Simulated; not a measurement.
**The series with 35 electrons, Np⁵⁸⁺ to Fl⁷⁹⁺**

What does a rising nuclear charge do to the levels of a fixed set of electrons? The series is run ion by ion, all in [Ar] 3d10 4s2 4p5.

Method: scalar-relativistic Kohn-Sham, BLYP, spin-unpolarised, spherical densities, finite nucleus. Code: a radial shooting solver on a logarithmic mesh, Libxc functionals.

## Step 1: What is computed

```
electrons     : 35
ions          : Np⁵⁸⁺, Pu⁵⁹⁺, Am⁶⁰⁺, Cm⁶¹⁺, Bk⁶²⁺, Cf⁶³⁺, Es⁶⁴⁺, Fm⁶⁵⁺, Md⁶⁶⁺, No⁶⁷⁺, Lr⁶⁸⁺, Rf⁶⁹⁺, Db⁷⁰⁺, Sg⁷¹⁺, Bh⁷²⁺, Hs⁷³⁺, Mt⁷⁴⁺, Ds⁷⁵⁺, Rg⁷⁶⁺, Cn⁷⁷⁺, Fl⁷⁹⁺
configuration : [Ar] 3d10 4s2 4p5
```

Outer shells as boxes (Hund's rule):

[Ar] 3d10 4s2 4p5
```
[Ar] core
3d [↑↓][↑↓][↑↓][↑↓][↑↓]
4s [↑↓]
4p [↑↓][↑↓][↑ ]
```

In the logs a row gives level, spin channel, occupation and eigenvalue; Etot, Ekin, Encl (electron-nucleus), Eh (Hartree) and Exc are energies, all in hartree; err is the last residual, it the number of iterations.

## Step 2: Np⁵⁸⁺

Settings of this run:

```text
Z 93
configuration [Ar] 3d10 4s2 4p5
relativity scalar-relativistic
functional b88,lyp
spin unpolarised
nucleus finite rms 5.7436 fm
c 137.035999084
```

What it wrote:

```text
1s      1   2.0000       -4497.86362467
2s      1   2.0000        -944.08964026
2p      1   6.0000        -803.16708097
3s      1   2.0000        -325.56294106
3p      1   6.0000        -286.12745694
3d      1  10.0000        -253.69661773
4s      1   2.0000        -156.19223445
4p      1   5.0000        -141.52007360
Etot -26041.775724338284
Ekin 31184.64442191198
Encl -61397.63760010831
Eh 4518.670005700521
Exc -347.4525518424729
err 3.6547928559559623e-10
it 15
```

4p is the highest filled level (-3851.0 eV).

Radial moments (bohr):

| level | occupation | energy (eV) | <r> | outermost maximum (interpolated) | 90 % within | nodes |
| --- | --- | --- | --- | --- | --- | --- |
| 1s | 2 | -122393 | 0.01344 | 0.00797 | 0.0249 | 0 |
| 2s | 2 | -25690 | 0.05633 | 0.0475 | 0.0880 | 1 |
| 2p | 6 | -21855 | 0.05260 | 0.0407 | 0.0861 | 0 |
| 3s | 2 | -8859.0 | 0.1435 | 0.134 | 0.210 | 2 |
| 3p | 6 | -7785.9 | 0.1471 | 0.136 | 0.219 | 1 |
| 3d | 10 | -6903.4 | 0.1332 | 0.111 | 0.205 | 0 |
| 4s | 2 | -4250.2 | 0.2856 | 0.282 | 0.404 | 3 |
| 4p | 5 | -3851.0 | 0.2986 | 0.296 | 0.426 | 2 |

The radial density on a logarithmic grid:

| r (bohr) | 4πr²ρ (e/bohr) |
| --- | --- |
| 0.000684 | 14.14 |
| 0.000973 | 22.54 |
| 0.00138 | 35.06 |
| 0.00198 | 53.16 |
| 0.00282 | 76.10 |
| 0.00404 | 102.5 |
| 0.00575 | 124.8 |
| 0.00824 | 134.9 |
| 0.0117 | 128.1 |
| 0.0167 | 118.4 |
| 0.0239 | 134.2 |
| 0.0339 | 172.0 |
| 0.0486 | 172.3 |
| 0.0692 | 134.9 |
| 0.0992 | 152.4 |
| 0.141 | 143.8 |
| 0.200 | 64.01 |
| 0.287 | 40.42 |
| 0.409 | 13.72 |
| 0.586 | 0.6078 |

## Step 3: Pu⁵⁹⁺

Settings of this run:

```text
Z 94
configuration [Ar] 3d10 4s2 4p5
relativity scalar-relativistic
functional b88,lyp
spin unpolarised
nucleus finite rms 5.8948 fm
c 137.035999084
```

What it wrote:

```text
1s      1   2.0000       -4617.35586762
2s      1   2.0000        -972.91768410
2p      1   6.0000        -824.97305701
3s      1   2.0000        -336.13425295
3p      1   6.0000        -294.82603497
3d      1  10.0000        -261.42515334
4s      1   2.0000        -161.42724469
4p      1   5.0000        -146.06528386
Etot -26717.155973838682
Ekin 32158.829145933596
Encl -63107.56204251316
Eh 4584.330649532996
Exc -352.7537267921174
err 2.610232560326375e-10
it 15
```

4p is the highest filled level (-3974.6 eV).

## Step 4: Am⁶⁰⁺

Settings of this run:

```text
Z 95
configuration [Ar] 3d10 4s2 4p5
relativity scalar-relativistic
functional b88,lyp
spin unpolarised
nucleus finite rms 5.9048 fm
c 137.035999084
```

What it wrote:

```text
1s      1   2.0000       -4739.54077098
2s      1   2.0000       -1002.47975741
2p      1   6.0000        -847.11448250
3s      1   2.0000        -346.95453646
3p      1   6.0000        -303.66942630
3d      1  10.0000        -269.27071793
4s      1   2.0000        -166.77714593
4p      1   5.0000        -150.68802798
Etot -27404.985282942565
Ekin 33165.71194309204
Encl -64863.01286452923
Eh 4650.4364964503475
Exc -358.12085795572835
err 2.1712351176922383e-10
it 15
```

Highest occupied level: 4p at -4100.4 eV.

## Step 5: Cm⁶¹⁺

Settings of this run:

```text
Z 96
configuration [Ar] 3d10 4s2 4p5
relativity scalar-relativistic
functional b88,lyp
spin unpolarised
nucleus finite rms 5.8153 fm
c 137.035999084
```

What it wrote:

```text
1s      1   2.0000       -4864.46047256
2s      1   2.0000       -1032.79417445
2p      1   6.0000        -869.59371922
3s      1   2.0000        -358.02913266
3p      1   6.0000        -312.65863006
3d      1  10.0000        -277.23352467
4s      1   2.0000        -172.24396730
4p      1   5.0000        -155.38876026
Etot -28105.432699323785
Ekin 34206.37817998897
Encl -66665.25200462766
Eh 4716.996827567105
Exc -363.55570225219833
err 2.1198598132833633e-10
it 15
```

The top filled level is 4p, -4228.3 eV.

## Step 6: Bk⁶²⁺

Changes since step 5:

```diff
@@ -1,2 +1,2 @@
-Z 96
+Z 97
 configuration [Ar] 3d10 4s2 4p5
```

What it wrote:

```text
1s      1   2.0000       -4991.72849642
2s      1   2.0000       -1063.80292398
2p      1   6.0000        -892.41549936
3s      1   2.0000        -369.34463434
3p      1   6.0000        -321.79539764
3d      1  10.0000        -285.31441297
4s      1   2.0000        -177.82335598
4p      1   5.0000        -160.16820469
Etot -28817.579069639854
Ekin 35274.947391172915
Encl -68507.44439478601
Eh 4783.96341018036
Exc -369.04547620711577
err 1.839017311122582e-10
it 15
```

4p is the highest filled level (-4358.4 eV).

## Step 7: Cf⁶³⁺

Settings of this run:

```text
Z 98
configuration [Ar] 3d10 4s2 4p5
relativity scalar-relativistic
functional b88,lyp
spin unpolarised
nucleus finite rms 5.8435 fm
c 137.035999084
```

What it wrote:

```text
1s      1   2.0000       -5121.53410840
2s      1   2.0000       -1095.54917070
2p      1   6.0000        -915.58147841
3s      1   2.0000        -380.91240243
3p      1   6.0000        -331.08052382
3d      1  10.0000        -293.51339058
4s      1   2.0000        -183.51936465
4p      1   5.0000        -165.02674866
Etot -29541.964600118943
Ekin 36374.639530668224
Encl -70393.37286542465
Eh 4851.365549012702
Exc -374.59681437521783
err 1.8948733704659296e-08
it 14
```

4p is the highest filled level (-4490.6 eV).

## Step 8: Es⁶⁴⁺

Settings of this run:

```text
Z 99
configuration [Ar] 3d10 4s2 4p5
relativity scalar-relativistic
functional b88,lyp
spin unpolarised
nucleus finite rms 5.8505 fm
c 137.035999084
```

What it wrote:

```text
1s      1   2.0000       -5254.08822356
2s      1   2.0000       -1128.08160094
2p      1   6.0000        -939.09325572
3s      1   2.0000        -392.74523607
3p      1   6.0000        -340.51479170
3d      1  10.0000        -301.83044256
4s      1   2.0000        -189.33655143
4p      1   5.0000        -169.96477720
Etot -30279.18984359758
Ekin 37509.201518821355
Encl -72327.40964652886
Eh 4919.235496950101
Exc -380.2172128401809
err 1.7650451657278917e-08
it 14
```

4p is the highest filled level (-4625.0 eV).

## Step 9: Fm⁶⁵⁺

Settings of this run:

```text
Z 100
configuration [Ar] 3d10 4s2 4p5
relativity scalar-relativistic
functional b88,lyp
spin unpolarised
nucleus finite rms 5.8852 fm
c 137.035999084
```

What it wrote:

```text
1s      1   2.0000       -5389.30621020
2s      1   2.0000       -1161.39589774
2p      1   6.0000        -962.95408326
3s      1   2.0000        -404.84289528
3p      1   6.0000        -350.09951196
3d      1  10.0000        -310.26598707
4s      1   2.0000        -195.27503107
4p      1   5.0000        -174.98286545
Etot -31029.104142333978
Ekin 38677.50437818949
Encl -74308.27028181366
Eh 4987.565850054492
Exc -385.90408876430087
err 1.629532529419872e-08
it 14
```

4p is the highest filled level (-4761.5 eV).

## Step 10: Md⁶⁶⁺

Settings of this run:

```text
Z 101
configuration [Ar] 3d10 4s2 4p5
relativity scalar-relativistic
functional b88,lyp
spin unpolarised
nucleus finite rms 5.8921 fm
c 137.035999084
```

What it wrote:

```text
1s      1   2.0000       -5527.45902610
2s      1   2.0000       -1195.55371207
2p      1   6.0000        -987.16535440
3s      1   2.0000        -417.22146397
3p      1   6.0000        -359.83541692
3d      1  10.0000        -318.81993769
4s      1   2.0000        -201.34049536
4p      1   5.0000        -180.08138470
Etot -31792.46831885585
Ekin 39884.472607857264
Encl -76341.6708584794
Eh 5056.397082125128
Exc -391.66715035884334
err 1.5048460805012302e-08
it 14
```

Highest occupied level: 4p at -4900.3 eV.

## Step 11: No⁶⁷⁺

Settings of this run:

```text
Z 102
configuration [Ar] 3d10 4s2 4p5
relativity scalar-relativistic
functional b88,lyp
spin unpolarised
nucleus finite rms 5.8989 fm
c 137.035999084
```

What it wrote:

```text
1s      1   2.0000       -5668.53728685
2s      1   2.0000       -1230.56585461
2p      1   6.0000       -1011.73003236
3s      1   2.0000        -429.88448695
3p      1   6.0000        -369.72374162
3d      1  10.0000        -327.49261833
4s      1   2.0000        -207.53435518
4p      1   5.0000        -185.26088784
Etot -32569.329087827213
Ekin 41130.32962529848
Encl -78427.88428544003
Eh 5125.732072360424
Exc -397.5065000460886
err 1.383960204181238e-08
it 14
```

Highest occupied level: 4p at -5041.2 eV.

## Step 12: Lr⁶⁸⁺

Settings of this run:

```text
Z 103
configuration [Ar] 3d10 4s2 4p5
relativity scalar-relativistic
functional b88,lyp
spin unpolarised
nucleus finite rms 5.9465 fm
c 137.035999084
```

What it wrote:

```text
1s      1   2.0000       -5812.43106254
2s      1   2.0000       -1266.42372806
2p      1   6.0000       -1036.65167578
3s      1   2.0000        -442.83066375
3p      1   6.0000        -379.76591845
3d      1  10.0000        -336.28450178
4s      1   2.0000        -213.85635357
4p      1   5.0000        -190.52200107
Etot -33359.4741280751
Ekin 42413.42904049132
Encl -80565.04473281925
Eh 5195.5602302419475
Exc -403.41866598911145
err 1.260223630231193e-08
it 14
```

The top filled level is 4p, -5184.4 eV.

## Step 13: Rf⁶⁹⁺

Settings of this run:

```text
Z 104
configuration [Ar] 3d10 4s2 4p5
relativity scalar-relativistic
functional b88,lyp
spin unpolarised
nucleus finite rms 5.9532 fm
c 137.035999084
```

What it wrote:

```text
1s      1   2.0000       -5959.60591362
2s      1   2.0000       -1303.22954678
2p      1   6.0000       -1061.93082379
3s      1   2.0000        -456.08629152
3p      1   6.0000        -389.96243154
3d      1  10.0000        -345.19524880
4s      1   2.0000        -220.31569766
4p      1   5.0000        -195.86501355
Etot -34164.177459423794
Ekin 43742.46865812752
Encl -82763.17415682215
Eh 5265.948524096781
Exc -409.42048482594083
err 1.1558222850911656e-08
it 14
```

4p is the highest filled level (-5329.8 eV).

## Step 14: Db⁷⁰⁺

Settings of this run:

```text
Z 105
configuration [Ar] 3d10 4s2 4p5
relativity scalar-relativistic
functional b88,lyp
spin unpolarised
nucleus finite rms 5.9599 fm
c 137.035999084
```

What it wrote:

```text
1s      1   2.0000       -6109.97842370
2s      1   2.0000       -1340.98178860
2p      1   6.0000       -1087.57102172
3s      1   2.0000        -469.65189206
3p      1   6.0000        -400.31472496
3d      1  10.0000        -354.22531079
4s      1   2.0000        -226.91275890
4p      1   5.0000        -201.29056036
Etot -34983.30219949933
Ekin 45116.43946440809
Encl -85021.12222137905
Eh 5336.890149708639
Exc -415.50959223701557
err 1.0641248297337981e-08
it 14
```

The top filled level is 4p, -5477.4 eV.

## Step 15: Sg⁷¹⁺

Settings of this run:

```text
Z 106
configuration [Ar] 3d10 4s2 4p5
relativity scalar-relativistic
functional b88,lyp
spin unpolarised
nucleus finite rms 5.9666 fm
c 137.035999084
```

What it wrote:

```text
1s      1   2.0000       -6263.64977320
2s      1   2.0000       -1379.71485833
2p      1   6.0000       -1113.57489173
3s      1   2.0000        -483.53693878
3p      1   6.0000        -410.82395910
3d      1  10.0000        -363.37488406
4s      1   2.0000        -233.65097566
4p      1   5.0000        -206.79917762
Etot -35817.18980955036
Ekin 46537.66413181194
Encl -87341.56702287272
Eh 5408.4032509399985
Exc -421.6901694295634
err 2.1015628425303764e-08
it 13
```

Highest occupied level: 4p at -5627.3 eV.

## Step 16: Bh⁷²⁺

Settings of this run:

```text
Z 107
configuration [Ar] 3d10 4s2 4p5
relativity scalar-relativistic
functional b88,lyp
spin unpolarised
nucleus finite rms 5.9733 fm
c 137.035999084
```

What it wrote:

```text
1s      1   2.0000       -6420.72660879
2s      1   2.0000       -1419.46514869
2p      1   6.0000       -1139.94509522
3s      1   2.0000        -497.75142083
3p      1   6.0000        -421.49131542
3d      1  10.0000        -372.64416586
4s      1   2.0000        -240.53396163
4p      1   5.0000        -212.39141149
Etot -36666.19925015936
Ekin 48008.63357241207
Encl -89727.37297101998
Eh 5480.50682541833
Exc -427.9666769697833
err 1.963532750564113e-08
it 13
```

The top filled level is 4p, -5779.5 eV.

## Step 17: Hs⁷³⁺

Settings of this run:

```text
Z 108
configuration [Ar] 3d10 4s2 4p5
relativity scalar-relativistic
functional b88,lyp
spin unpolarised
nucleus finite rms 5.9666 fm
c 137.035999084
```

What it wrote:

```text
1s      1   2.0000       -6581.42417328
2s      1   2.0000       -1460.29215731
2p      1   6.0000       -1166.68378759
3s      1   2.0000        -512.31114590
3p      1   6.0000        -432.31782293
3d      1  10.0000        -382.03321043
4s      1   2.0000        -247.56733083
4p      1   5.0000        -218.06775583
Etot -37530.976841167765
Ekin 49534.039530687514
Encl -92183.90342698604
Eh 5553.234708427188
Exc -434.34765329642596
err 1.864579746550957e-08
it 13
```

Highest occupied level: 4p at -5933.9 eV.

## Step 18: Mt⁷⁴⁺

Settings of this run:

```text
Z 109
configuration [Ar] 3d10 4s2 4p5
relativity scalar-relativistic
functional b88,lyp
spin unpolarised
nucleus finite rms 6.0196 fm
c 137.035999084
```

What it wrote:

```text
1s      1   2.0000       -6745.27549169
2s      1   2.0000       -1502.11637963
2p      1   6.0000       -1193.79681735
3s      1   2.0000        -527.19699933
3p      1   6.0000        -443.30569701
3d      1  10.0000        -391.54303483
4s      1   2.0000        -254.74466532
4p      1   5.0000        -223.82913415
Etot -38410.386535156686
Ekin 51105.15551933591
Encl -94701.253812329
Eh 5626.528341168751
Exc -440.81658333234606
err 1.9683144884111128e-08
it 13
```

The top filled level is 4p, -6090.7 eV.

## Step 19: Ds⁷⁵⁺

Settings of this run:

```text
Z 110
configuration [Ar] 3d10 4s2 4p5
relativity scalar-relativistic
functional b88,lyp
spin unpolarised
nucleus finite rms 6.0522 fm
c 137.035999084
```

What it wrote:

```text
1s      1   2.0000       -6913.00150794
2s      1   2.0000       -1545.10194238
2p      1   6.0000       -1221.28380117
3s      1   2.0000        -542.45107583
3p      1   6.0000        -454.45517637
3d      1  10.0000        -401.17300359
4s      1   2.0000        -262.08061949
4p      1   5.0000        -229.67576118
Etot -39306.40242685154
Ekin 52736.669278989706
Encl -97296.1612886645
Eh 5700.490280683798
Exc -447.4006978605462
err 1.9512701845688572e-08
it 13
```

Highest occupied level: 4p at -6249.8 eV.

## Step 20: Rg⁷⁶⁺

Changes since step 19:

```diff
@@ -1,2 +1,2 @@
-Z 110
+Z 111
 configuration [Ar] 3d10 4s2 4p5
```

What it wrote:

```text
1s      1   2.0000       -7084.90338510
2s      1   2.0000       -1589.33123221
2p      1   6.0000       -1249.14667270
3s      1   2.0000        -558.09503037
3p      1   6.0000        -465.76724571
3d      1  10.0000        -410.92308507
4s      1   2.0000        -269.58281139
4p      1   5.0000        -235.60812223
Etot -40219.91308761962
Ekin 54435.50051725186
Encl -99976.46792246198
Eh 5775.166621209524
Exc -454.1123036190287
err 1.9594441633711936e-08
it 13
```

Highest occupied level: 4p at -6411.2 eV.

## Step 21: Cn⁷⁷⁺

Settings of this run:

```text
Z 112
configuration [Ar] 3d10 4s2 4p5
relativity scalar-relativistic
functional b88,lyp
spin unpolarised
nucleus finite rms 6.0716 fm
c 137.035999084
```

What it wrote:

```text
1s      1   2.0000       -7260.63018063
2s      1   2.0000       -1634.74965243
2p      1   6.0000       -1277.39089257
3s      1   2.0000        -574.11596918
3p      1   6.0000        -477.24402669
3d      1  10.0000        -420.79416111
4s      1   2.0000        -277.24693852
4p      1   5.0000        -241.62711555
Etot -41150.09163138628
Ekin 56195.187439974135
Encl -102734.85457537824
Eh 5850.514735461
Exc -460.9392314431817
err 1.9780177756959228e-08
it 13
```

Highest occupied level: 4p at -6575.0 eV.

## Step 22: Fl⁷⁹⁺

Settings of this run:

```text
Z 114
configuration [Ar] 3d10 4s2 4p5
relativity scalar-relativistic
functional b88,lyp
spin unpolarised
nucleus finite rms 6.1036 fm
c 137.035999084
```

What it wrote:

```text
1s      1   2.0000       -7624.77141582
2s      1   2.0000       -1729.49076589
2p      1   6.0000       -1335.03180279
3s      1   2.0000        -607.37712622
3p      1   6.0000        -500.69597569
3d      1  10.0000        -440.89925215
4s      1   2.0000        -293.09195414
4p      1   5.0000        -253.92707902
Etot -43064.05140051552
Ekin 59925.202549617665
Encl -108517.67740999424
Eh 6003.412649375983
Exc -474.9891895149285
err 2.03616471629962e-08
it 13
```

4p is the highest filled level (-6909.7 eV).

## Step 23: What came out

| ion | E (hartree) | ε(3s) (eV) | ε(3p) (eV) | ε(3d) (eV) | ε(4s) (eV) | ε(4p) (eV) | <r>(4p) (bohr) |
| --- | --- | --- | --- | --- | --- | --- | --- |
| Np⁵⁸⁺ | -26041.7757 | -8859.0 | -7785.9 | -6903.4 | -4250.2 | -3851.0 | 0.2986 |
| Pu⁵⁹⁺ | -26717.1560 | -9146.7 | -8022.6 | -7113.7 | -4392.7 | -3974.6 | 0.2942 |
| Am⁶⁰⁺ | -27404.9853 | -9441.1 | -8263.3 | -7327.2 | -4538.2 | -4100.4 | 0.2899 |
| Cm⁶¹⁺ | -28105.4327 | -9742.5 | -8507.9 | -7543.9 | -4687.0 | -4228.3 | 0.2857 |
| Bk⁶²⁺ | -28817.5791 | -10050.4 | -8756.5 | -7763.8 | -4838.8 | -4358.4 | 0.2816 |
| Cf⁶³⁺ | -29541.9646 | -10365.2 | -9009.2 | -7986.9 | -4993.8 | -4490.6 | 0.2776 |
| Es⁶⁴⁺ | -30279.1898 | -10687.1 | -9265.9 | -8213.2 | -5152.1 | -4625.0 | 0.2737 |
| Fm⁶⁵⁺ | -31029.1041 | -11016.3 | -9526.7 | -8442.8 | -5313.7 | -4761.5 | 0.2699 |
| Md⁶⁶⁺ | -31792.4683 | -11353.2 | -9791.6 | -8675.5 | -5478.8 | -4900.3 | 0.2662 |
| No⁶⁷⁺ | -32569.3291 | -11697.8 | -10060.7 | -8911.5 | -5647.3 | -5041.2 | 0.2626 |
| Lr⁶⁸⁺ | -33359.4741 | -12050.0 | -10334.0 | -9150.8 | -5819.3 | -5184.4 | 0.2591 |
| Rf⁶⁹⁺ | -34164.1775 | -12410.7 | -10611.4 | -9393.2 | -5995.1 | -5329.8 | 0.2556 |
| Db⁷⁰⁺ | -34983.3022 | -12779.9 | -10893.1 | -9639.0 | -6174.6 | -5477.4 | 0.2523 |
| Sg⁷¹⁺ | -35817.1898 | -13157.7 | -11179.1 | -9887.9 | -6358.0 | -5627.3 | 0.2490 |
| Bh⁷²⁺ | -36666.1993 | -13544.5 | -11469.4 | -10140.2 | -6545.3 | -5779.5 | 0.2458 |
| Hs⁷³⁺ | -37530.9768 | -13940.7 | -11764.0 | -10395.7 | -6736.7 | -5933.9 | 0.2426 |
| Mt⁷⁴⁺ | -38410.3865 | -14345.8 | -12063.0 | -10654.4 | -6932.0 | -6090.7 | 0.2395 |
| Ds⁷⁵⁺ | -39306.4024 | -14760.8 | -12366.4 | -10916.5 | -7131.6 | -6249.8 | 0.2365 |
| Rg⁷⁶⁺ | -40219.9131 | -15186.5 | -12674.2 | -11181.8 | -7335.7 | -6411.2 | 0.2336 |
| Cn⁷⁷⁺ | -41150.0916 | -15622.5 | -12986.5 | -11450.4 | -7544.3 | -6575.0 | 0.2307 |
| Fl⁷⁹⁺ | -43064.0514 | -16527.6 | -13624.6 | -11997.5 | -7975.4 | -6909.7 | 0.2251 |

**Reading.** Between Np⁵⁸⁺ and Fl⁷⁹⁺, 4p binds 1.79 times more strongly and its mean radius falls by a factor 1.33. The order of these tabulated levels, which need not hold every outer shell, does not change along the series. The configuration is held, so it need not be the ground state of every ion.

Run times: 21 timed runs behind this took 0.09 to 0.1 s of wall time each (median 0.1 s), on one thread (processor not recorded).
